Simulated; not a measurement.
# C2H10AlNO: single points with varied inputs

Aim: run C2H10AlNO under a spread of inputs, and see what each costs and gives.

The runs use an electronic-structure code, Gaussian basis; the settings change from run to run.

### 1 The geometry

The structure was relaxed beforehand with PBE0-D4 in a triple-zeta def2 set.

SMILES `[CH3][Al-]([CH3])([NH3+])[OH]`, 15 atoms, charge 0, spin multiplicity 1.

Atoms are counted from 1 here; the program's logs count them from 0.

Bond lengths: C1–Al2 1.972 Å, C1–H6 1.096 Å, C1–H7 1.096 Å, C1–H8 1.096 Å, Al2–C3 1.972 Å, Al2–N4 2.052 Å, Al2–O5 1.746 Å, C3–H9 1.096 Å, C3–H10 1.096 Å, C3–H11 1.096 Å, N4–H12 1.013 Å, N4–H13 1.017 Å, N4–H14 1.013 Å, O5–H15 0.954 Å. Angles: Al2–C1–H6 111.3°, Al2–C1–H7 112.7°, Al2–C1–H8 112.4°, H6–C1–H7 106.3°, H6–C1–H8 106.1°, H7–C1–H8 107.5°, C1–Al2–C3 118.1°, C1–Al2–N4 104.0°, C1–Al2–O5 117.3°, C3–Al2–N4 104.0°, C3–Al2–O5 117.3°, N4–Al2–O5 89.0°, Al2–C3–H9 112.7°, Al2–C3–H10 111.3°, Al2–C3–H11 112.4°, H9–C3–H10 106.3°, H9–C3–H11 107.5°, H10–C3–H11 106.1° and more.

Geometry (Å):

| atom | x (Å) | y (Å) | z (Å) |
| --- | --- | --- | --- |
| C1 | -1.8465 | 0.6298 | 0.0312 |
| Al2 | 0.1075 | 0.3634 | 0.0148 |
| C3 | 0.9721 | -0.2641 | 1.6725 |
| N4 | 0.3872 | -1.1803 | -1.3078 |
| O5 | 1.0462 | 1.3924 | -1.0372 |
| H6 | -2.1252 | 1.4987 | 0.6379 |
| H7 | -2.2582 | 0.8074 | -0.9687 |
| H8 | -2.3817 | -0.2253 | 0.4608 |
| H9 | 2.0191 | -0.5504 | 1.5217 |
| H10 | 0.9739 | 0.5166 | 2.4415 |
| H11 | 0.4555 | -1.1245 | 2.1141 |
| H12 | 0.9039 | -1.9672 | -0.9326 |
| H13 | 0.9521 | -0.7301 | -2.0242 |
| H14 | -0.4640 | -1.5269 | -1.7349 |
| H15 | 1.2364 | 2.3098 | -0.8596 |

### 2 r2SCANh/STO-3G

Options: density fitting with def2-universal-jkfit, D4 dispersion.

File in.yaml:

```yaml
crystal:
  periodic: [false, false, false]
  atoms:
    - {symbol: C, position_ang: [-1.846489, 0.629768, 0.031218]}
    - {symbol: Al, position_ang: [0.107451, 0.363364, 0.014805]}
    - {symbol: C, position_ang: [0.972065, -0.264129, 1.672488]}
    - {symbol: N, position_ang: [0.387155, -1.180349, -1.307796]}
    - {symbol: O, position_ang: [1.046235, 1.392391, -1.037173]}
    - {symbol: H, position_ang: [-2.125234, 1.498742, 0.637929]}
    - {symbol: H, position_ang: [-2.258203, 0.807439, -0.968729]}
    - {symbol: H, position_ang: [-2.381672, -0.225271, 0.460828]}
    - {symbol: H, position_ang: [2.019093, -0.550414, 1.521739]}
    - {symbol: H, position_ang: [0.973886, 0.516619, 2.441499]}
    - {symbol: H, position_ang: [0.455476, -1.124488, 2.114068]}
    - {symbol: H, position_ang: [0.903851, -1.967230, -0.932570]}
    - {symbol: H, position_ang: [0.952116, -0.730093, -2.024207]}
    - {symbol: H, position_ang: [-0.464017, -1.526885, -1.734934]}
    - {symbol: H, position_ang: [1.236388, 2.309836, -0.859566]}
basis:
  gaussian: {orbitals: STO-3G, fitting: {mean_field: def2-universal-jkfit}}
hamiltonian: {xc: {name: r2SCANh}, dispersion: d4}
output: {forces: true}
```

Started as:

```bash
$ dft run in.yaml --threads 4 --pin off --events-out ev --progress --plain --max-ram 10444MiB
```

Log (excerpt; [...] marks lines left out):

```text
Functional definition: r2SCANh
  name "r2SCANh"
  cite "Bursch, Neugebauer, Ehlert & Grimme, J. Chem. Phys. 156, 134105 (2022) doi:10.1063/5.0086040"
  cite "Furness, Kaplan, Ning, Perdew & Sun, J. Phys. Chem. Lett. 11, 8208 (2020) doi:10.1021/acs.jpclett.0c02405"
  cite "Furness, Kaplan, Ning, Perdew & Sun, J. Phys. Chem. Lett. 11, 9248 (2020) doi:10.1021/acs.jpclett.0c03077"
  parent r2scan
[...]
612 factors; integrals over basis functions are off by at most 7.0e-3 eV
[...]
mean field -12216.23430990 eV, -448.9383304279 hartree, gradient 3.9e-5 eV, S^2 0.000000; 0 other end points of the search recorded, 0 dependent functions left out
[...]
reference -12216.23431690 eV, -448.9383306852 hartree; 25, 25 occupied and 14, 14 virtual orbitals, 612 factors
Total energy: -12216.31090101 eV, -448.9411450991 hartree
Atom 0 at    -1.846489     0.629768     0.031218 Å, force     1.003110    -0.216202     0.058869 eV/Å
Atom 1 at     0.107451     0.363364     0.014805 Å, force     0.337919     0.724974    -0.186940 eV/Å
Atom 2 at     0.972065    -0.264129     1.672488 Å, force    -0.533083     0.270757    -0.835632 eV/Å
Atom 3 at     0.387155    -1.180349    -1.307796 Å, force    -0.509466     2.088526     2.012226 eV/Å
Atom 4 at     1.046235     1.392391    -1.037173 Å, force    -0.851382    -4.272427    -0.883879 eV/Å
Atom 5 at    -2.125234     1.498742     0.637929 Å, force     0.024033    -0.055609    -0.045991 eV/Å
Atom 6 at    -2.258203     0.807439    -0.968729 Å, force    -0.016640    -0.058575     0.059041 eV/Å
Atom 7 at    -2.381672    -0.225271     0.460828 Å, force    -0.017478     0.055241    -0.092364 eV/Å
Atom 8 at     2.019093    -0.550414     1.521739 Å, force    -0.066537    -0.042675     0.030284 eV/Å
Atom 9 at     0.973886     0.516619     2.441499 Å, force     0.003253    -0.048934    -0.059149 eV/Å
Atom 10 at     0.455476    -1.124488     2.114068 Å, force     0.105695     0.015791    -0.021200 eV/Å
Atom 11 at     0.903851    -1.967230    -0.932570 Å, force     0.806614    -1.255764     0.476847 eV/Å
Atom 12 at     0.952116    -0.730093    -2.024207 Å, force     0.848568     0.591941    -1.123009 eV/Å
Atom 13 at    -0.464017    -1.526885    -1.734934 Å, force    -1.251193    -0.592273    -0.729021 eV/Å
Atom 14 at     1.236388     2.309836    -0.859566 Å, force     0.116588     2.795228     1.339918 eV/Å
Dipole moment:     0.146805    -0.689311    -0.626566 e Å
```

Wall time 1.4 s (4 threads of Arm Neoverse V1, shared host).

Largest force 4.445 eV/Å, dipole 4.53 D.

### 3 PBE-QIDH/def2-TZVPP

Options: atoms shaken by 0.08 Å.

File in.yaml:

```yaml
crystal:
  periodic: [false, false, false]
  atoms:
    - {symbol: C, position_ang: [-1.869592, 0.721630, -0.022634]}
    - {symbol: Al, position_ang: [-0.026041, 0.271817, 0.045462]}
    - {symbol: C, position_ang: [0.933495, -0.233484, 1.742625]}
    - {symbol: N, position_ang: [0.375522, -1.186448, -1.366443]}
    - {symbol: O, position_ang: [1.057779, 1.359268, -1.199177]}
    - {symbol: H, position_ang: [-2.309830, 1.309371, 0.542743]}
    - {symbol: H, position_ang: [-2.276158, 0.718971, -1.028561]}
    - {symbol: H, position_ang: [-2.413664, -0.246021, 0.455741]}
    - {symbol: H, position_ang: [2.241444, -0.476469, 1.510950]}
    - {symbol: H, position_ang: [1.076227, 0.453701, 2.470434]}
    - {symbol: H, position_ang: [0.457530, -1.190227, 2.133381]}
    - {symbol: H, position_ang: [0.972131, -1.901603, -0.991121]}
    - {symbol: H, position_ang: [1.012263, -0.644678, -2.001667]}
    - {symbol: H, position_ang: [-0.491034, -1.560821, -1.837340]}
    - {symbol: H, position_ang: [1.245673, 2.266978, -0.716882]}
basis:
  gaussian: {orbitals: def2-TZVPP}
hamiltonian: {xc: {name: PBE-QIDH}}
```

Launched as before.

Log (excerpt; [...] marks lines left out):

```text
Functional definition: PBE-QIDH
  name "PBE-QIDH"
  cite "Brémond, Sancho-García, Pérez-Jiménez & Adamo, J. Chem. Phys. 141, 031101 (2014) doi:10.1063/1.4890314"
  cite "Perdew, Burke & Ernzerhof, Phys. Rev. Lett. 77, 3865 (1996) doi:10.1103/PhysRevLett.77.3865"
[...]
1771 factors; integrals over basis functions are off by at most 1.0e-3 eV
[...]
mean field -12351.89265076 eV, -453.9236825019 hartree, gradient 5.0e-6 eV, S^2 0.000000; 0 other end points of the search recorded, 0 dependent functions left out
9 core orbitals not correlated: weight in the atoms' cores, before any rotation towards them, 1.000 or more for the frozen orbitals, at most 0.000 for the correlated occupied ones
reference -12351.89266605 eV, -453.9236830637 hartree; 16, 16 occupied and 281, 281 virtual orbitals, 1771 factors
second order -28.66359236 eV of doubles, -0.00000000 eV of singles
Total energy: -12361.44719683 eV, -454.2748055938 hartree
```

It took 9 s on 4 threads of Arm Neoverse V1, shared host; peak memory 0.89 GiB.

### 4 CAM-B3LYP/aug-cc-pVDZ

Options: charge -1, multiplicity 2, atoms shaken by 0.03 Å, finite nuclei, D3(BJ) with three-body dispersion, high accuracy.

File in.yaml:

```yaml
crystal:
  periodic: [false, false, false]
  atoms:
    - {symbol: C, position_ang: [-1.788208, 0.595383, 0.055474]}
    - {symbol: Al, position_ang: [0.111596, 0.359595, -0.006523]}
    - {symbol: C, position_ang: [1.012280, -0.304950, 1.681567]}
    - {symbol: N, position_ang: [0.435503, -1.204283, -1.259714]}
    - {symbol: O, position_ang: [1.037190, 1.366399, -1.023034]}
    - {symbol: H, position_ang: [-2.033549, 1.574942, 0.619070]}
    - {symbol: H, position_ang: [-2.287124, 0.808367, -0.966824]}
    - {symbol: H, position_ang: [-2.378869, -0.281179, 0.398065]}
    - {symbol: H, position_ang: [2.058894, -0.516225, 1.564524]}
    - {symbol: H, position_ang: [0.982108, 0.486994, 2.399919]}
    - {symbol: H, position_ang: [0.463470, -1.100170, 2.100721]}
    - {symbol: H, position_ang: [0.947645, -1.944513, -0.927651]}
    - {symbol: H, position_ang: [1.006585, -0.687485, -2.001360]}
    - {symbol: H, position_ang: [-0.413766, -1.526667, -1.701857]}
    - {symbol: H, position_ang: [1.218414, 2.293728, -0.839145]}
basis:
  gaussian: {orbitals: aug-cc-pVDZ, nuclear_model: gaussian}
total_charge: -1
magnetization: {spin_polarized: true, initial_magnetization: 1}
hamiltonian: {xc: {name: CAM-B3LYP}, dispersion: d3bjatm}
accuracy: high
output: {forces: true}
```

The command is unchanged.

Log (excerpt; [...] marks lines left out):

```text
Functional definition: CAM-B3LYP
  name "CAM-B3LYP"
  cite "Yanai, Tew & Handy, Chem. Phys. Lett. 393, 51 (2004) doi:10.1016/j.cplett.2004.06.011"
  cite "Iikura, Tsuneda, Yanai & Hirao, J. Chem. Phys. 115, 3540 (2001) doi:10.1063/1.1383587"
  cite "Becke, Phys. Rev. A 38, 3098 (1988) doi:10.1103/PhysRevA.38.3098"
  cite "Lee, Yang & Parr, Phys. Rev. B 37, 785 (1988) doi:10.1103/PhysRevB.37.785"
  cite "Vosko, Wilk & Nusair, Can. J. Phys. 58, 1200 (1980) doi:10.1139/p80-159"
[...]
  # Exact exchange under (alpha + beta erf(omega r))/r, Becke's under what is left of 1/r.
[...]
4132 factors; integrals over basis functions are off by at most 3.7e-9 eV
918 factors; integrals over basis functions are off by at most 2.7e-9 eV
[...]
mean field -12371.46446333 eV, -454.6429333474 hartree, gradient 8.2e-8 eV, S^2 0.750119; 7 other end points of the search recorded, 0 dependent functions left out
[...]
Atom 5 at    -2.033549     1.574942     0.619070 Å, force     0.032651    -1.482555    -0.247416 eV/Å
Atom 6 at    -2.287124     0.808367    -0.966824 Å, force     0.968570    -0.263829     1.061462 eV/Å
Atom 7 at    -2.378869    -0.281179     0.398065 Å, force     0.239633     0.482478     0.468301 eV/Å
Atom 8 at     2.058894    -0.516225     1.564524 Å, force     0.753777    -0.549167    -0.231982 eV/Å
Atom 9 at     0.982108     0.486994     2.399919 Å, force    -0.106245     0.966168     0.965832 eV/Å
Atom 10 at     0.463470    -1.100170     2.100721 Å, force    -0.647102    -1.527894     0.627623 eV/Å
Atom 11 at     0.947645    -1.944513    -0.927651 Å, force     1.628300    -2.609068     0.973572 eV/Å
Atom 12 at     1.006585    -0.687485    -2.001360 Å, force    -0.777836    -1.019147     0.950806 eV/Å
Atom 13 at    -0.413766    -1.526667    -1.701857 Å, force    -0.334045    -0.483530    -0.344250 eV/Å
Atom 14 at     1.218414     2.293728    -0.839145 Å, force    -0.025460    -0.270637    -0.113869 eV/Å
Dipole moment:     0.000352     1.570886     1.035250 e Å
```

It took 87 s on 4 threads of Arm Neoverse V1, shared host; peak memory 2.2 GiB.

Largest force 4.389 eV/Å, ⟨S²⟩ 0.750.

### 5 rPW86-PBE/aug-cc-pVTZ

Set apart from the defaults: atoms shaken by 0.03 Å, a grid of angular degree 23, a point charge of 1.00 e beside it, D4 dispersion, the search for lower states set to light.

File in.yaml:

```yaml
crystal:
  periodic: [false, false, false]
  atoms:
    - {symbol: C, position_ang: [-1.867150, 0.588051, 0.049391]}
    - {symbol: Al, position_ang: [0.080802, 0.352981, -0.008902]}
    - {symbol: C, position_ang: [0.955947, -0.287093, 1.668351]}
    - {symbol: N, position_ang: [0.353007, -1.153134, -1.302524]}
    - {symbol: O, position_ang: [1.034643, 1.432544, -0.976338]}
    - {symbol: H, position_ang: [-2.145915, 1.520321, 0.625102]}
    - {symbol: H, position_ang: [-2.295798, 0.780092, -0.948591]}
    - {symbol: H, position_ang: [-2.371793, -0.244441, 0.477617]}
    - {symbol: H, position_ang: [2.076316, -0.574321, 1.500486]}
    - {symbol: H, position_ang: [0.984475, 0.551554, 2.390686]}
    - {symbol: H, position_ang: [0.516830, -1.132990, 2.083220]}
    - {symbol: H, position_ang: [0.911669, -1.990835, -0.894801]}
    - {symbol: H, position_ang: [0.911822, -0.755946, -2.026532]}
    - {symbol: H, position_ang: [-0.493082, -1.544200, -1.730977]}
    - {symbol: H, position_ang: [1.227209, 2.347836, -0.792070]}
basis:
  gaussian: {orbitals: aug-cc-pVTZ, final_grid: {core_spheres: 8, valence_spheres: 7, degree: 23}, point_charges: [{charge: 1.00, position_ang: [6.229, 0.116, 0.154]}]}
hamiltonian: {xc: {name: rPW86-PBE}, dispersion: d4}
scf: {lower_state_search: light}
output: {forces: true}
```

The command is unchanged.

Log (excerpt; [...] marks lines left out):

```text
Functional definition: rPW86-PBE
  name "rPW86-PBE"
  cite "Murray, Lee & Langreth, J. Chem. Theory Comput. 5, 2754 (2009) doi:10.1021/ct900365q"
  cite "Perdew, Burke & Ernzerhof, Phys. Rev. Lett. 77, 3865 (1996) doi:10.1103/PhysRevLett.77.3865"
  parent pbe
[...]
1810 factors; their error is unknown
[...]
mean field -12396.32502271 eV, -455.5565420537 hartree, gradient 9.7e-6 eV, S^2 0.000000; 0 other end points of the search recorded, 0 dependent functions left out
[...]
reference -12396.32521462 eV, -455.5565491061 hartree; 25, 25 occupied and 439, 439 virtual orbitals, 1810 factors
Total energy: -12396.63205399 eV, -455.5678252452 hartree
Atom 0 at    -1.867150     0.588051     0.049391 Å, force     0.152423     1.880338    -0.350520 eV/Å
Atom 1 at     0.080802     0.352981    -0.008902 Å, force    -0.537588    -0.119921     0.997795 eV/Å
[...]
Atom 5 at    -2.145915     1.520321     0.625102 Å, force     0.207372    -0.867508    -0.252721 eV/Å
Atom 6 at    -2.295798     0.780092    -0.948591 Å, force     0.046933    -0.167903     0.049431 eV/Å
Atom 7 at    -2.371793    -0.244441     0.477617 Å, force    -0.629609    -0.782393     0.528048 eV/Å
Atom 8 at     2.076316    -0.574321     1.500486 Å, force    -1.406574     0.414366     0.167011 eV/Å
Atom 9 at     0.984475     0.551554     2.390686 Å, force    -0.093786    -0.411844     0.003008 eV/Å
Atom 10 at     0.516830    -1.132990     2.083220 Å, force    -0.975078    -1.521486     1.063820 eV/Å
Atom 11 at     0.911669    -1.990835    -0.894801 Å, force    -1.190526     1.660308    -0.815288 eV/Å
Atom 12 at     0.911822    -0.755946    -2.026532 Å, force     0.595898     0.426733    -0.923241 eV/Å
Atom 13 at    -0.493082    -1.544200    -1.730977 Å, force     0.148291     0.091357     0.101724 eV/Å
Atom 14 at     1.227209     2.347836    -0.792070 Å, force    -0.030536     0.459582     0.063091 eV/Å
Dipole moment:    -0.242802    -0.610765    -0.543327 e Å
```

It took 8 s on 4 threads of Arm Neoverse V1, shared host; peak memory 0.98 GiB.

Largest force 3.264 eV/Å, dipole 4.10 D.

### 6 BHLYP/def2-TZVPP

Set apart from the defaults: charge +1, multiplicity 2, restricted open-shell orbitals, coordinates scaled by 1.12, relativity set to none.

File in.yaml:

```yaml
crystal:
  periodic: [false, false, false]
  atoms:
    - {symbol: C, position_ang: [-2.068068, 0.705340, 0.034965]}
    - {symbol: Al, position_ang: [0.120345, 0.406968, 0.016581]}
    - {symbol: C, position_ang: [1.088713, -0.295824, 1.873187]}
    - {symbol: N, position_ang: [0.433613, -1.321991, -1.464731]}
    - {symbol: O, position_ang: [1.171783, 1.559478, -1.161633]}
    - {symbol: H, position_ang: [-2.380262, 1.678591, 0.714481]}
    - {symbol: H, position_ang: [-2.529187, 0.904331, -1.084976]}
    - {symbol: H, position_ang: [-2.667473, -0.252304, 0.516127]}
    - {symbol: H, position_ang: [2.261384, -0.616464, 1.704347]}
    - {symbol: H, position_ang: [1.090752, 0.578613, 2.734479]}
    - {symbol: H, position_ang: [0.510133, -1.259427, 2.367756]}
    - {symbol: H, position_ang: [1.012313, -2.203297, -1.044478]}
    - {symbol: H, position_ang: [1.066370, -0.817704, -2.267111]}
    - {symbol: H, position_ang: [-0.519699, -1.710111, -1.943126]}
    - {symbol: H, position_ang: [1.384754, 2.587017, -0.962714]}
basis:
  gaussian: {orbitals: def2-TZVPP}
total_charge: 1
magnetization: {spin_polarized: false, initial_magnetization: 1}
hamiltonian: {xc: {name: BHLYP}, pseudopotentials: {relativity: none}}
```

Same command.

Log:

```text
Functional definition: BHLYP
  name "BHLYP"
  cite "Becke, J. Chem. Phys. 98, 1372 (1993) doi:10.1063/1.464304"
  cite "Becke, Phys. Rev. A 38, 3098 (1988) doi:10.1103/PhysRevA.38.3098"
  cite "Lee, Yang & Parr, Phys. Rev. B 37, 785 (1988) doi:10.1103/PhysRevB.37.785"
  parameter a = 0.5
  exchange = (1 - a)*b88_x + a*exact_x
  correlation = lyp_c
1683 factors; their error is unknown
mean field evaluation 1: about -12344.0803 eV, gradient 9.3e1 eV
mean field evaluation 2: about -12315.2804 eV, gradient 1.4e2 eV
mean field evaluation 4: about -12360.2666 eV, gradient 1.3e1 eV
mean field evaluation 8: about -12360.7521 eV, gradient 2.2e-1 eV
mean field evaluation 16: about -12360.7773 eV, gradient 1.3e-3 eV
mean field evaluation 32: about -12360.7773 eV, gradient 1.7e-4 eV
mean field -12360.77728816 eV, -454.2501869040 hartree, gradient 2.0e-5 eV, S^2 0.750000; 4 other end points of the search recorded, 0 dependent functions left out
reference -12360.77750701 eV, -454.2501949466 hartree; 25, 24 occupied and 281, 282 virtual orbitals, 1683 factors
Total energy: -12360.77750701 eV, -454.2501949466 hartree
```

Run time: 25 s. Hardware: 4 threads of Arm Neoverse V1, shared host; peak memory 1.5 GiB.

### 7 BHLYP/pcseg-2

Options: density fitting with def2-universal-jkfit, D3(BJ) dispersion.

File in.yaml:

```yaml
crystal:
  periodic: [false, false, false]
  atoms:
    - {symbol: C, position_ang: [-1.846489, 0.629768, 0.031218]}
    - {symbol: Al, position_ang: [0.107451, 0.363364, 0.014805]}
    - {symbol: C, position_ang: [0.972065, -0.264129, 1.672488]}
    - {symbol: N, position_ang: [0.387155, -1.180349, -1.307796]}
    - {symbol: O, position_ang: [1.046235, 1.392391, -1.037173]}
    - {symbol: H, position_ang: [-2.125234, 1.498742, 0.637929]}
    - {symbol: H, position_ang: [-2.258203, 0.807439, -0.968729]}
    - {symbol: H, position_ang: [-2.381672, -0.225271, 0.460828]}
    - {symbol: H, position_ang: [2.019093, -0.550414, 1.521739]}
    - {symbol: H, position_ang: [0.973886, 0.516619, 2.441499]}
    - {symbol: H, position_ang: [0.455476, -1.124488, 2.114068]}
    - {symbol: H, position_ang: [0.903851, -1.967230, -0.932570]}
    - {symbol: H, position_ang: [0.952116, -0.730093, -2.024207]}
    - {symbol: H, position_ang: [-0.464017, -1.526885, -1.734934]}
    - {symbol: H, position_ang: [1.236388, 2.309836, -0.859566]}
basis:
  gaussian: {orbitals: pcseg-2, fitting: {mean_field: def2-universal-jkfit}}
hamiltonian: {xc: {name: BHLYP}, dispersion: d3bj}
```

Launched as before.

Log:

```text
Functional definition: BHLYP
  name "BHLYP"
  cite "Becke, J. Chem. Phys. 98, 1372 (1993) doi:10.1063/1.464304"
  cite "Becke, Phys. Rev. A 38, 3098 (1988) doi:10.1103/PhysRevA.38.3098"
  cite "Lee, Yang & Parr, Phys. Rev. B 37, 785 (1988) doi:10.1103/PhysRevB.37.785"
  parameter a = 0.5
  exchange = (1 - a)*b88_x + a*exact_x
  correlation = lyp_c
612 factors; integrals over basis functions are off by at most 1.1e0 eV
mean field evaluation 1: about -12358.7175 eV, gradient 8.8e1 eV
mean field evaluation 2: about -12357.8241 eV, gradient 8.9e1 eV
mean field evaluation 4: about -12373.7020 eV, gradient 3.1e0 eV
mean field evaluation 8: about -12373.7245 eV, gradient 4.5e-2 eV
mean field -12373.72454102 eV, -454.7259896706 hartree, gradient 4.3e-5 eV, S^2 0.000000; 0 other end points of the search recorded, 0 dependent functions left out
reference -12373.72476510 eV, -454.7259979056 hartree; 25, 25 occupied and 269, 269 virtual orbitals, 612 factors
Total energy: -12374.11543102 eV, -454.7403546131 hartree
```

It took 3.1 s on 4 threads of Arm Neoverse V1, shared host.

### 8 B97/STO-3G

Options: relativity set to scalar, high accuracy, the search for lower states set to full.

in.yaml: that of step 7 with these lines changed.

```diff
@@ -19,3 +19,6 @@
 basis:
-  gaussian: {orbitals: pcseg-2, fitting: {mean_field: def2-universal-jkfit}}
-hamiltonian: {xc: {name: BHLYP}, dispersion: d3bj}
+  gaussian: {orbitals: STO-3G}
+hamiltonian: {xc: {name: B97}, pseudopotentials: {relativity: scalar}}
+accuracy: high
+scf: {lower_state_search: full}
+output: {forces: true}
```

The command is unchanged.

Log (excerpt; [...] marks lines left out):

```text
Functional definition: B97
  name "B97"
  cite "Becke, J. Chem. Phys. 107, 8554 (1997) doi:10.1063/1.475007"
[...]
      + integral(e_c_pw_opposite_spin*poly(b97_u_opposite, cos0, cos1, cos2))
874 factors; integrals over basis functions are off by at most 4.3e-9 eV
[...]
mean field -12228.89140445 eV, -449.4034700731 hartree, gradient 4.1e-9 eV, S^2 0.000000; 0 other end points of the search recorded, 0 dependent functions left out
[...]
reference -12228.89140627 eV, -449.4034701403 hartree; 25, 25 occupied and 14, 14 virtual orbitals, 874 factors
Total energy: -12228.89140627 eV, -449.4034701403 hartree
Relativity: scalar
Atom 0 at    -1.846489     0.629768     0.031218 Å, force     1.051271    -0.220080     0.058098 eV/Å
Atom 1 at     0.107451     0.363364     0.014805 Å, force     0.247410     0.718715    -0.034790 eV/Å
[...]
Atom 5 at    -2.125234     1.498742     0.637929 Å, force    -0.031567     0.117647     0.073328 eV/Å
Atom 6 at    -2.258203     0.807439    -0.968729 Å, force    -0.102854    -0.021625    -0.136828 eV/Å
Atom 7 at    -2.381672    -0.225271     0.460828 Å, force    -0.127094    -0.110866    -0.007858 eV/Å
Atom 8 at     2.019093    -0.550414     1.521739 Å, force     0.141655    -0.099348     0.005808 eV/Å
Atom 9 at     0.973886     0.516619     2.441499 Å, force     0.004947     0.106285     0.093345 eV/Å
Atom 10 at     0.455476    -1.124488     2.114068 Å, force     0.006687    -0.153567     0.069702 eV/Å
Atom 11 at     0.903851    -1.967230    -0.932570 Å, force     0.954893    -1.488698     0.585274 eV/Å
Atom 12 at     0.952116    -0.730093    -2.024207 Å, force     1.004966     0.711043    -1.324369 eV/Å
Atom 13 at    -0.464017    -1.526885    -1.734934 Å, force    -1.499162    -0.697602    -0.853081 eV/Å
Atom 14 at     1.236388     2.309836    -0.859566 Å, force     0.217672     3.197990     1.387538 eV/Å
Dipole moment:     0.146737    -0.686922    -0.625166 e Å
```

Wall time 8 s (4 threads of Arm Neoverse V1, shared host).

Largest force 4.637 eV/Å, dipole 4.52 D.

(Continued in part 2 of 2.)
